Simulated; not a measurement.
# ScS4: one candidate of a structure search

The task: take a trial cell of ScS4 to zero force and stress.

Computed with an electronic-structure code (DFT PBE, scalar-relativistic, plane waves, PAW, unless a step's input says otherwise).

2 further runs of the same task are left out: 1 that didn't finish, 1 set aside as unsound or not needed. Runs told in other sessions of the task aren't counted.

**1. Starting point**

Symmetry: Im-3m, No. 229, cubic system. The conventional cell has a = 6.044 Å, b = 6.044 Å, c = 6.044 Å, α = 90.00°, β = 90.00°, γ = 90.00°. Sc (site symmetry m-3m) is surrounded by 8 S at 2.62 Å. S (site symmetry -3m) is surrounded by 2 Sc at 2.62 Å.

As a file:

```
CELL_PARAMETERS angstrom
-3.02196 3.02196 3.02196
3.02196 -3.02196 3.02196
3.02196 3.02196 -3.02196
ATOMIC_POSITIONS crystal
Sc 0.00000 0.00000 0.00000
S 0.00000 0.00000 0.50000
S 0.00000 0.50000 0.00000
S 0.50000 0.00000 0.00000
S 0.50000 0.50000 0.50000
```

The cell is invented: species swapped into a database cell of MnGa4 (Im-3m, No. 229), with Sc on the Mn sites and S on the Ga sites. Its size is a rough estimate.

**2. Probe: one point on a coarse mesh**

File input.yaml:

```yaml
crystal:
  lattice:
    - [-3.02196406, 3.02196406, 3.02196406]
    - [3.02196406, -3.02196406, 3.02196406]
    - [3.02196406, 3.02196406, -3.02196406]
  atoms:
    - { symbol: Sc, position: [0.0, 0.0, 0.0] }
    - { symbol: S, position: [0.0, 0.0, 0.5] }
    - { symbol: S, position: [0.0, 0.5, 0.0] }
    - { symbol: S, position: [0.5, 0.0, 0.0] }
    - { symbol: S, position: [0.5, 0.5, 0.5] }
basis:
  ecutwfc: 420
kpoints:
  mp_grid: { grid: [4, 4, 4] }
hamiltonian:
  xc: pbe
scf:
  occupations: { method: gaussian, width: 0.1 }
  lower_state_search: "off"
output:
  forces: true
  stress: true
  eigenvalues: true
```

The run is started by

```bash
dft run input.yaml --threads 1 --pin off --max-ram 2560MiB --backend cpu --events-out ev --progress --plain --runs-dir out
```

Log (excerpt; [...] marks lines left out):

```text
[...]
SCF converged after 6 iterations
Free energy (F): -5745.064263 eV
[...]
E sigma→0 (E₀):  -5745.048120 eV
Entropy (-TS):   -0.032285 eV (-6.457 meV/atom)
Fermi energy:    5.488461 eV
[...]
--- Forces (eV/Å), atoms counted from 1 ---
  atom   1  Sc     0.00000000    -0.00000000    -0.00000000
  atom   2  S      0.00000000    -0.00000000    -0.00000000
  atom   3  S      0.00000000    -0.00000000     0.00000000
  atom   4  S      0.00000000    -0.00000000    -0.00000000
  atom   5  S      0.00000000     0.00000000     0.00000000
[...]
--- Stress (GPa, compression-positive) ---
       -3.502960      -0.000000       0.000000
       -0.000000      -3.502960       0.000000
       -0.000000      -0.000000      -3.502960
  P = ⅓ Tr σ = -3.5030 GPa (-35.030 kbar)
--- Band table (eV; the first three rows and the last of 8) ---
  k-point 0: bands = ["-43.7909", "-22.4303", "-22.4303", "-22.4303", "-8.2228", "-5.8981", "-5.8981", "-5.8981", "1.5948", "1.5948", "1.5948", "2.1086", "2.1086", "2.1086", "5.8838", "5.8838", "5.8838", "6.5740", "6.8392", "6.8392", "7.4365", "7.4365", "8.1931"]
[...]
```

Run time: 1.1 s. Hardware: 1 thread of AMD EPYC 7B13 (Zen 3), shared host; peak memory 0.39 GiB.

The probe gives pressure -3.5 GPa, largest force 0.00 eV/Å, gap on this mesh none (metal). The coarse relaxation is skipped.

**3. Spin check on a coarse mesh**

input.yaml, as its differences from that of step 2:

```diff
@@ -6,3 +6,3 @@
   atoms:
-    - { symbol: Sc, position: [0.0, 0.0, 0.0] }
+    - { symbol: Sc, position: [0.0, 0.0, 0.0], spin: 1.0 }
     - { symbol: S, position: [0.0, 0.0, 0.5] }
@@ -24 +24,4 @@
   eigenvalues: true
+  populations: true
+magnetization:
+  spin_polarized: true
```

The run is started by

```bash
dft run input.yaml --threads 1 --pin off --max-ram 2560MiB --backend cpu --events-out ev --progress --plain --runs-dir out
```

Log (excerpt; [...] marks lines left out):

```text
[...]
SCF converged after 16 iterations
Magnetization: -0.0000 μB (17.5000 up, 17.5000 down)
Absolute magnetization: 0.0000 μB (∫|ρ↑−ρ↓|, with the PAW one-centre terms)
Spin contamination: 0.0000 ħ² per cell (⟨S²⟩ above its minimum at these occupations)
[...]
        0.000000      -3.502890       0.000000
        0.000000       0.000000      -3.502890
  P = ⅓ Tr σ = -3.5029 GPa (-35.029 kbar)
--- Band table (eV; the first three rows and the last of 16) ---
[... band rows left out ...]
[...]
--- Löwdin populations: 5 sites ---
  site symbol       q [e]    m [muB]
     0     Sc     10.2925     0.0000
     1      S      6.1407    -0.0000
     2      S      6.1407    -0.0000
     3      S      6.1407    -0.0000
     4      S      6.1407    -0.0000
  spilling = 0.004135 (of n_electrons = 35.000000)
```

Wall time 3.6 s (1 thread of AMD EPYC 7B13 (Zen 3), shared host); peak memory 0.42 GiB.

Site by site:

```tsv
atom	Löwdin electrons
Sc1	10.29
S2	6.14
S3	6.14
S4	6.14
S5	6.14
```

The same cell is solved with trial moments on Sc. The largest site moment that stays is 0.00 μB and the cell's total 0.00 μB. The workflow keeps spin only above 0.25 μB on a site, so the next run goes without spin.

**4. Final relaxation**

File input.yaml:

```yaml
crystal:
  lattice:
    - [-3.02196406, 3.02196406, 3.02196406]
    - [3.02196406, -3.02196406, 3.02196406]
    - [3.02196406, 3.02196406, -3.02196406]
  atoms:
    - { symbol: Sc, position: [0.0, 0.0, 0.0] }
    - { symbol: S, position: [0.0, 0.0, 0.5] }
    - { symbol: S, position: [0.0, 0.5, 0.0] }
    - { symbol: S, position: [0.5, 0.0, 0.0] }
    - { symbol: S, position: [0.5, 0.5, 0.5] }
basis:
  ecutwfc: 420
kpoints:
  mp_grid: { grid: [10, 10, 10] }
hamiltonian:
  xc: pbe
scf:
  occupations: { method: gaussian, width: 0.1 }
output:
  forces: true
  stress: true
  eigenvalues: true
relax:
  adjacent_minimum: "off"
  f_tol: 0.01
  max_steps: 80
  cell: { stress_tol: 0.05 }
```

The run is started by

```bash
dft run input.yaml --threads 1 --pin off --max-ram 2560MiB --backend cpu --events-out ev --progress --plain --runs-dir out
```

Log:

```text
Warning: RAYON_NUM_THREADS=1 ignored (pool sized by the plan → 1); use --threads N
Engine: dft, x86_64-unknown-linux-gnu
Pseudopotentials: kind: paw
Pseudopotential: Sc, paw, valence charge 11, recommended cutoff 420 eV (normal), Sc.paw
Pseudopotential: S, paw, valence charge 6, recommended cutoff 420 eV (normal), S.paw
Functional definition: PBE
  parameter kappa = 0.804
  parameter beta = 0.06672455060314922
  exchange = pbe_x(kappa = kappa, mu = beta*pi^2/3)
  correlation = pbe_c(beta = beta)
Crystal: 5 atoms, lattice volume = 110.390 Å³
Basis set: ecut = 420 eV, 2171 PW (Γ), exchange–correlation on 72×72×72 points (8 copies of the dense FFT grid, shifted against one another)
Bands: 23, of which v1, the nominal top of the filled ones, is band 18 counted from 1 (17 counted from 0)
Symmetry: 48 space group operations
Space group: Im-3m (ITA 229), of the structure as read, at distance tolerance 4.8e-5 Å
k-points: 47 of 1000
Non-local potential: Sc, projectors of the file, l = 0: 3, l = 1: 2, l = 2: 3, l = 3: 1
Non-local potential: S, projectors of the file, l = 0: 2, l = 1: 2, l = 2: 2
PAW form: soft (Blöchl's): semilocal exchange-correlation on the pseudo side does not see the compensation charge
PAW one-centre angular grid: Sc, 590 points (default); XC on 64 Gauss nodes
PAW one-centre angular grid: S, 110 points (default); XC on 64 Gauss nodes
Initial density: superposition of atomic densities (neutral atoms: chi_scale 0, normalization atom), corrected by the library's trained network
Initial wavefunctions: pseudopotential atomic-orbital guess
Functional: x = pbe(κ = 0.804, μ = 0.2195149727645171), c = pbe(β = 0.06672455060314922)
SCF iter   1: F=—  HF=-5745.098502 eV  |F-HF|=—  |Δ(HF+E_count)|=         —  Δρ=3.63e-3  dr2=2.23e-2  ethr=1.77e-3  ⟨swp⟩=5.3  Hψ=5104  notcnv=0
preconditioner: auto → LDOS  [metal: Δε(μ)=0.002 eV  Ē_g=7.240 eV  σ=0.100 eV  W_gap=0.01  n_scr=18 (ndim 8)  ℏωp=18.4 eV  f_vac=0.019  D(μ)=3.81/eV (n_scr^D=18)  β→1.0]
SCF iter   2: F=—  HF=-5745.097563 eV  |F-HF|=—  |Δ(HF+E_count)|=   9.38e-4  Δρ=1.38e-3  dr2=2.66e-3  ethr=6.38e-5  ⟨swp⟩=2.1  Hψ=2172  notcnv=0  defer=29
SCF iter   3: F=—  HF=-5745.097178 eV  |F-HF|=—  |Δ(HF+E_count)|=   3.85e-4  Δρ=2.69e-4  dr2=7.59e-5  ethr=7.61e-6  ⟨swp⟩=2.0  Hψ=1838  notcnv=0  defer=29
SCF iter   4: F=—  HF=-5745.097094 eV  |F-HF|=—  |Δ(HF+E_count)|=   8.41e-5  Δρ=4.57e-5  dr2=1.75e-6  ethr=2.17e-7  ⟨swp⟩=2.0  Hψ=1858  notcnv=0  defer=29
iter 5 did not close the SCF: its close was put off for the readings that it lacked (scf_convergence_deferred on its scf_iter line)
SCF iter   5: F=-5745.097096 eV  HF=-5745.097096 eV  |F-HF|=8.83e-8  |Δ(HF+E_count)|=   2.12e-6  Δρ=6.37e-6  dr2=3.07e-8  ethr=4.99e-9  ⟨swp⟩=2.0  Hψ=1819  notcnv=0  defer=29
SCF iter   6: F=-5745.097096 eV  HF=-5745.097096 eV  |F-HF|=4.77e-10  |Δ(HF+E_count)|=   1.03e-7  Δρ=5.76e-7  dr2=2.94e-10  ethr=8.76e-11  ⟨swp⟩=4.4  Hψ=4440  notcnv=0
SCF 1 converged in 6 iterations: F = -5745.097096 eV  dr2 = 2.94e-10
relax step   1: F+E_penalty+E_count = -5745.09709617 eV  Δ(F+E_penalty+E_count) = +0.000e0 eV  max|allowed force component| = 2.524e-30 eV/Å  Δτ_max = 0.0000 Å  P = -3.567 GPa  Ω = 110.390 Å³  (6 SCF iters, dr2 threshold 1.00e-7 eV, accepted)
Crystal: 5 atoms, lattice volume = 102.173 Å³
Basis set: ecut = 420 eV, 1985 PW (Γ), exchange–correlation on 72×72×72 points (8 copies of the dense FFT grid, shifted against one another)
Initial density: handed on by an earlier stage of this run
Initial wavefunctions: those handed on with the density
iter 1 solved again at ethr=4.94e-4 eV; its pass at ethr=3.10e-3 eV (dr2=1.73e-1 eV) is discarded
SCF iter   1: F=—  HF=-5745.208322 eV  |F-HF|=—  |Δ(HF+E_count)|=         —  Δρ=7.84e-3  dr2=1.73e-1  ethr=4.94e-4  ⟨swp⟩=1.0  Hψ=7120  notcnv=0
preconditioner: auto → Kerker (q_TF=auto, 2.282 Å⁻¹)  [metal: Δε(μ)=0.015 eV  Ē_g=7.414 eV  σ=0.100 eV  W_gap=0.09  n_scr=18 (ndim 8)  ℏωp=19.1 eV  f_vac=0.004  D(μ)=3.67/eV (n_scr^D=18)]
SCF iter   2: F=—  HF=-5745.179457 eV  |F-HF|=—  |Δ(HF+E_count)|=   2.89e-2  Δρ=4.06e-3  dr2=5.56e-2  ethr=4.94e-4  ⟨swp⟩=2.0  Hψ=1262  notcnv=0
SCF iter   3: F=—  HF=-5745.164799 eV  |F-HF|=—  |Δ(HF+E_count)|=   1.47e-2  Δρ=9.35e-4  dr2=2.54e-3  ethr=1.59e-4  ⟨swp⟩=2.2  Hψ=1723  notcnv=0
SCF iter   4: F=—  HF=-5745.164612 eV  |F-HF|=—  |Δ(HF+E_count)|=   1.87e-4  Δρ=3.48e-4  dr2=1.98e-4  ethr=7.26e-6  ⟨swp⟩=2.5  Hψ=1670  notcnv=0
SCF iter   5: F=—  HF=-5745.164774 eV  |F-HF|=—  |Δ(HF+E_count)|=   1.63e-4  Δρ=8.25e-5  dr2=7.60e-6  ethr=5.66e-7  ⟨swp⟩=2.0  Hψ=1647  notcnv=0
SCF iter   6: F=-5745.164800 eV  HF=-5745.164799 eV  |F-HF|=8.93e-7  |Δ(HF+E_count)|=   2.50e-5  Δρ=1.34e-5  dr2=2.04e-7  ethr=1.43e-9  ⟨swp⟩=4.1  Hψ=5324  notcnv=0
SCF 2 converged in 6 iterations: F = -5745.164800 eV  dr2 = 2.04e-7
relax step   2: F+E_penalty+E_count = -5745.16480018 eV  Δ(F+E_penalty+E_count) = -6.770e-2 eV  max|allowed force component| = 3.261e-30 eV/Å  Δτ_max = 0.0000 Å  P = +1.278 GPa  Ω = 102.173 Å³  energy of the carried Pulay correction = +4.509e-4 eV  (6 SCF iters, dr2 threshold 5.00e-7 eV, accepted)
Crystal: 5 atoms, lattice volume = 104.218 Å³
Basis set: ecut = 420 eV, 2093 PW (Γ), exchange–correlation on 72×72×72 points (8 copies of the dense FFT grid, shifted against one another)
iter 1 solved again at ethr=3.47e-5 eV; its pass at ethr=3.10e-3 eV (dr2=1.21e-2 eV) is discarded
SCF iter   1: F=—  HF=-5745.175117 eV  |F-HF|=—  |Δ(HF+E_count)|=         —  Δρ=2.00e-3  dr2=1.17e-2  ethr=3.47e-5  ⟨swp⟩=1.0  Hψ=5566  notcnv=0
preconditioner: auto → Kerker (q_TF=auto, 2.275 Å⁻¹)  [metal: Δε(μ)=0.015 eV  Ē_g=7.494 eV  σ=0.100 eV  W_gap=0.08  n_scr=18 (ndim 8)  ℏωp=18.9 eV  f_vac=0.010  D(μ)=3.55/eV (n_scr^D=18)]
SCF iter   2: F=—  HF=-5745.173008 eV  |F-HF|=—  |Δ(HF+E_count)|=   2.11e-3  Δρ=1.06e-3  dr2=3.93e-3  ethr=3.34e-5  ⟨swp⟩=1.1  Hψ=1088  notcnv=0
SCF iter   3: F=—  HF=-5745.171929 eV  |F-HF|=—  |Δ(HF+E_count)|=   1.08e-3  Δρ=2.53e-4  dr2=1.60e-4  ethr=1.12e-5  ⟨swp⟩=2.2  Hψ=1444  notcnv=0
SCF iter   4: F=—  HF=-5745.171889 eV  |F-HF|=—  |Δ(HF+E_count)|=   4.02e-5  Δρ=9.17e-5  dr2=1.67e-5  ethr=4.56e-7  ⟨swp⟩=2.5  Hψ=1733  notcnv=0
SCF iter   5: F=—  HF=-5745.171903 eV  |F-HF|=—  |Δ(HF+E_count)|=   1.48e-5  Δρ=2.35e-5  dr2=6.53e-7  ethr=4.78e-8  ⟨swp⟩=2.1  Hψ=1685  notcnv=0
SCF iter   6: F=-5745.171906 eV  HF=-5745.171906 eV  |F-HF|=1.08e-7  |Δ(HF+E_count)|=   2.29e-6  Δρ=4.76e-6  dr2=3.12e-8  ethr=1.43e-9  ⟨swp⟩=5.3  Hψ=4585  notcnv=0
SCF 3 converged in 6 iterations: F = -5745.171906 eV  dr2 = 3.12e-8
relax step   3: F+E_penalty+E_count = -5745.17190586 eV  Δ(F+E_penalty+E_count) = -7.106e-3 eV  max|allowed force component| = 1.862e-29 eV/Å  Δτ_max = 0.0000 Å  P = -0.122 GPa  Ω = 104.218 Å³  energy of the carried Pulay correction = +3.354e-4 eV  (6 SCF iters, dr2 threshold 5.00e-7 eV, accepted)
Crystal: 5 atoms, lattice volume = 104.037 Å³
iter 1 solved again at ethr=2.70e-7 eV; its pass at ethr=3.10e-3 eV (dr2=9.46e-5 eV) is discarded
SCF iter   1: F=—  HF=-5745.172050 eV  |F-HF|=—  |Δ(HF+E_count)|=         —  Δρ=1.77e-4  dr2=9.13e-5  ethr=2.70e-7  ⟨swp⟩=1.1  Hψ=5394  notcnv=0
preconditioner: auto → Kerker (q_TF=auto, 2.275 Å⁻¹)  [metal: Δε(μ)=0.017 eV  Ē_g=7.461 eV  σ=0.100 eV  W_gap=0.09  n_scr=18 (ndim 8)  ℏωp=18.9 eV  f_vac=0.009  D(μ)=3.57/eV (n_scr^D=18)]
SCF iter   2: F=—  HF=-5745.172001 eV  |F-HF|=—  |Δ(HF+E_count)|=   4.97e-5  Δρ=9.28e-5  dr2=3.03e-5  ethr=2.61e-7  ⟨swp⟩=1.1  Hψ=1087  notcnv=0
SCF iter   3: F=—  HF=-5745.171987 eV  |F-HF|=—  |Δ(HF+E_count)|=   1.36e-5  Δρ=2.16e-5  dr2=1.24e-6  ethr=8.65e-8  ⟨swp⟩=2.3  Hψ=1459  notcnv=0
SCF iter   4: F=—  HF=-5745.171987 eV  |F-HF|=—  |Δ(HF+E_count)|=   9.50e-8  Δρ=8.20e-6  dr2=1.26e-7  ethr=3.55e-9  ⟨swp⟩=2.5  Hψ=1692  notcnv=0
iter 5 did not close the SCF: its close was put off for the readings that it lacked (scf_convergence_deferred on its scf_iter line)
SCF iter   5: F=-5745.171987 eV  HF=-5745.171987 eV  |F-HF|=1.54e-8  |Δ(HF+E_count)|=   1.00e-7  Δρ=2.13e-6  dr2=5.34e-9  ethr=3.59e-10  ⟨swp⟩=2.1  Hψ=1687  notcnv=0
SCF iter   6: F=-5745.171987 eV  HF=-5745.171987 eV  |F-HF|=7.94e-10  |Δ(HF+E_count)|=   1.76e-8  Δρ=4.14e-7  dr2=2.57e-10  ethr=1.52e-11  ⟨swp⟩=2.0  Hψ=3707  notcnv=0
SCF 4 converged in 6 iterations: F = -5745.171987 eV  dr2 = 2.57e-10
relax step   4: F+E_penalty+E_count = -5745.17198701 eV  Δ(F+E_penalty+E_count) = -8.115e-5 eV  max|allowed force component| = 5.811e-30 eV/Å  Δτ_max = 0.0000 Å  P = -0.003 GPa  Ω = 104.037 Å³  energy of the carried Pulay correction = +3.456e-4 eV  (6 SCF iters, dr2 threshold 3.73e-8 eV, accepted)
Initial wavefunctions: pseudopotential atomic-orbital guess (no wavefunctions were taken with the density)
iter 1 solved again at ethr=2.31e-8 eV; its pass at ethr=3.10e-3 eV (dr2=8.09e-6 eV) is discarded
SCF iter   1: F=—  HF=-5745.171660 eV  |F-HF|=—  |Δ(HF+E_count)|=         —  Δρ=4.89e-5  dr2=3.15e-7  ethr=2.31e-8  ⟨swp⟩=3.1  Hψ=8218  notcnv=0
preconditioner: auto → Kerker (q_TF=auto, 2.275 Å⁻¹)  [metal: Δε(μ)=0.016 eV  Ē_g=7.465 eV  σ=0.100 eV  W_gap=0.09  n_scr=18 (ndim 8)  ℏωp=18.9 eV  f_vac=0.009  D(μ)=3.57/eV (n_scr^D=18)]
SCF iter   2: F=—  HF=-5745.171623 eV  |F-HF|=—  |Δ(HF+E_count)|=   3.65e-5  Δρ=2.58e-5  dr2=9.37e-8  ethr=8.99e-10  ⟨swp⟩=2.1  Hψ=1319  notcnv=0
SCF iter   3: F=—  HF=-5745.171623 eV  |F-HF|=—  |Δ(HF+E_count)|=   1.52e-7  Δρ=1.59e-6  dr2=7.00e-10  ethr=2.68e-10  ⟨swp⟩=2.6  Hψ=1726  notcnv=0
iter 4 did not close the SCF: its close was put off for the readings that it lacked (scf_convergence_deferred on its scf_iter line)
SCF iter   4: F=-5745.171623 eV  HF=-5745.171623 eV  |F-HF|=2.64e-11  |Δ(HF+E_count)|=  6.08e-10  Δρ=1.51e-7  dr2=1.64e-11  ethr=2.00e-12  ⟨swp⟩=2.6  Hψ=1914  notcnv=0
iter 5 did not close the SCF: its close was put off for the readings that it lacked (scf_convergence_deferred on its scf_iter line)
SCF iter   5: F=-5745.171623 eV  HF=-5745.171623 eV  |F-HF|=1.82e-12  |Δ(HF+E_count)|=  2.82e-11  Δρ=2.81e-8  dr2=1.07e-12  ethr=1.00e-12  ⟨swp⟩=1.0  Hψ=1081  notcnv=0
iter 6 did not close the SCF: its close was put off for the readings that it lacked (scf_convergence_deferred on its scf_iter line)
SCF iter   6: F=-5745.171623 eV  HF=-5745.171623 eV  |F-HF|=0.00e0  |Δ(HF+E_count)|=  1.82e-12  Δρ=9.48e-9  dr2=2.00e-13  ethr=1.00e-12  ⟨swp⟩=1.0  Hψ=1081  notcnv=0
iter 7 did not close the SCF: its close was put off for the readings that it lacked (scf_convergence_deferred on its scf_iter line)
SCF iter   7: F=-5745.171623 eV  HF=-5745.171623 eV  |F-HF|=0.00e0  |Δ(HF+E_count)|=    0.00e0  Δρ=2.17e-9  dr2=6.73e-15  ethr=1.00e-12  ⟨swp⟩=1.0  Hψ=1081  notcnv=0
SCF iter   8: F=-5745.171623 eV  HF=-5745.171623 eV  |F-HF|=2.73e-12  |Δ(HF+E_count)|=  2.73e-12  Δρ=7.38e-10  dr2=8.92e-16  ethr=1.00e-12  ⟨swp⟩=1.2  Hψ=2364  notcnv=0
SCF 5 converged in 8 iterations: F = -5745.171623 eV  dr2 = 8.92e-16
relax step   5: F+E_penalty+E_count = -5745.17162338 eV  Δ(F+E_penalty+E_count) = +3.636e-4 eV  max|allowed force component| = 5.180e-30 eV/Å  Δτ_max = 0.0000 Å  P = -0.002 GPa  Ω = 104.037 Å³  stress off target by 2.33e-3 GPa  SCF on the basis re-selected at this cell (its energy is not comparable with the rows above)  (8 SCF iters)
basis re-selected at this cell: Δ(F+E_penalty+E_count) = +3.636e-4 eV, ΔP = +0.001 GPa vs the last step (what re-selecting the basis moved, of the pressure what is left beyond the Pulay correction that the steps carried, after the strain that the cell walked since its last selection, with what the two solves' SCF thresholds leave and, on support functions, any second-order correction that the steps lacked; it is no measure of the basis error at this ecutwfc). This SCF's stress stands 2.33e-3 GPa from its target on what of the cell is left free (relax.cell.stress_tol is 5.00e-2 GPa) and its largest allowed force component is 5.18e-30 eV/Å (relax.f_tol is 1.00e-2 eV/Å): within both
SCF converged after 8 iterations
Free energy (F): -5745.171623 eV
Harris-Foulkes:  -5745.171623 eV  (|F-HF|=2.73e-12)
Internal energy: -5745.153768 eV  (E = F + TS)
E sigma→0 (E₀):  -5745.162696 eV
Entropy (-TS):   -0.017855 eV (-3.571 meV/atom)
Fermi energy:    6.339107 eV
--- Per-component energies (eV) ---
  E_band       = -194.802817
  E_kinetic    = 681.209511
  E_local      = -1522.188927  (includes V_loc(G=0)·N_el)
  E_nonlocal   = 196.598470
  E_hartree    = 529.472405
  E_xc         = -489.641045
  E_vxc        = -474.778908  (∫ρ·V_xc dr)
  E_paw        = -3355.498209  (= ΣΔE_a)
  E_vpaw       = -134.587791  (= ΣTr[D̂ρ^β])
  E_aug_tail   = 0.000017  (compensation charges beyond the density's cutoff)
  E_ewald      = -1785.105991
  E_smearing   = -0.017855  (= −TS)
  E_closure    = -0.000000  (closes the sum)
  Σ components = -5745.171623   (vs F -5745.171623, Δ=0.00e0)
--- Forces (eV/Å), atoms counted from 1 ---
  atom   1  Sc    -0.00000000     0.00000000     0.00000000
  atom   2  S      0.00000000     0.00000000    -0.00000000
  atom   3  S      0.00000000    -0.00000000     0.00000000
  atom   4  S      0.00000000    -0.00000000    -0.00000000
  atom   5  S      0.00000000     0.00000000     0.00000000
  max |Σ_I F_I| component: 2.89e-30 eV/Å
--- Stress (GPa, compression-positive) ---
       -0.002333       0.000000      -0.000000
        0.000000      -0.002333      -0.000000
        0.000000       0.000000      -0.002333
  P = ⅓ Tr σ = -0.0023 GPa (-0.023 kbar)
--- Band table (eV; the first three rows and the last of 47) ---
  k-point 0: bands = ["-42.8959", "-21.5699", "-21.5699", "-21.5699", "-7.8515", "-5.2716", "-5.2716", "-5.2716", "2.1071", "2.1071", "2.1071", "2.5635", "2.5635", "2.5635", "6.6717", "6.6717", "6.6717", "7.4261", "7.4261", "7.4395", "8.3804", "8.3804", "9.0446"]
  k-point 1: bands = ["-42.8959", "-21.5709", "-21.5703", "-21.5698", "-7.7939", "-5.3372", "-5.2886", "-5.2671", "2.0437", "2.1246", "2.1712", "2.5612", "2.5818", "2.6890", "6.3142", "6.3655", "6.6533", "7.0570", "7.6252", "7.7144", "8.1712", "8.2972", "9.0839"]
  k-point 2: bands = ["-42.8958", "-21.5736", "-21.5716", "-21.5697", "-7.6254", "-5.5280", "-5.3324", "-5.2553", "1.8768", "2.1458", "2.3575", "2.5983", "2.6774", "3.0536", "5.6800", "5.7242", "6.2081", "6.8246", "7.6472", "8.0444", "8.0970", "8.1840", "9.1260"]
  k-point 46: bands = ["-42.8955", "-21.5801", "-21.5801", "-21.5801", "-6.3006", "-6.3006", "-6.3006", "-3.8282", "0.2128", "0.9677", "0.9677", "2.3919", "2.3919", "2.3919", "6.4603", "6.4603", "6.4603", "7.6789", "7.6789", "7.6789", "9.5827", "9.5827", "12.3025"]
--- Relaxed structure (4 steps of the walk, 4 accepted, 1 SCFs on fresh bases) ---
  F+E_penalty+E_count = -5745.17162338 eV   max|allowed force component| = 5.180e-30 eV/Å   (the final SCF, on the basis selected at the relaxed cell)
  cell:  # Å, volume = 104.0366 Å³
    - [-2.9628435928856045, 2.9628435928856045, 2.9628435928856045]
    - [2.9628435928856045, -2.9628435928856045, 2.9628435928856045]
    - [2.9628435928856045, 2.9628435928856045, -2.9628435928856045]
  atoms:
    - { symbol: Sc, position: [1.0489071468768028e-35, 1.9982345013300548e-35, -5.64285490405595e-36] }
    - { symbol: S, position: [0.0, 0.0, 0.5] }
    - { symbol: S, position: [0.0, 0.5, 0.0] }
    - { symbol: S, position: [0.5, 0.0, 0.0] }
    - { symbol: S, position: [0.5, 0.5, 0.5] }
```

Run time: 26 s. Hardware: 1 thread of AMD EPYC 7B13 (Zen 3), shared host; peak memory 0.49 GiB.

The steps of the relaxation:

```
step  energy from step 1 (eV/cell)  largest force component (eV/Å)  pressure (GPa)  volume (Å³)
   1                        0.0000                          0.0000           -3.57       110.39
   2                       -0.0677                          0.0000            1.28       102.17
   3                       -0.0748                          0.0000           -0.12       104.22
   4                       -0.0749                          0.0000            0.00       104.04
   5                       -0.0745                          0.0000            0.00       104.04
```

Step 1 is the start. Step 5 repeats the geometry before it on a plane-wave basis chosen anew for that cell, so its energy need not be comparable with the rows above.

Lengths and angles in the start's conventional setting:

|  | before | after | change |
| --- | --- | --- | --- |
| a (Å) | 6.044 | 5.926 | -2.0 % |
| b (Å) | 6.044 | 5.926 | -2.0 % |
| c (Å) | 6.044 | 5.926 | -2.0 % |
| volume (Å³/atom) | 22.08 | 20.81 | -5.8 % |
| shortest distance (Å) | 2.617 | 2.566 | -2.0 % |
| space group (0.01 Å) | Im-3m | Im-3m | same |

The run keeps the 48 symmetry operations of the start, so it could not have lowered the symmetry.

(Continued in part 2 of 4.)
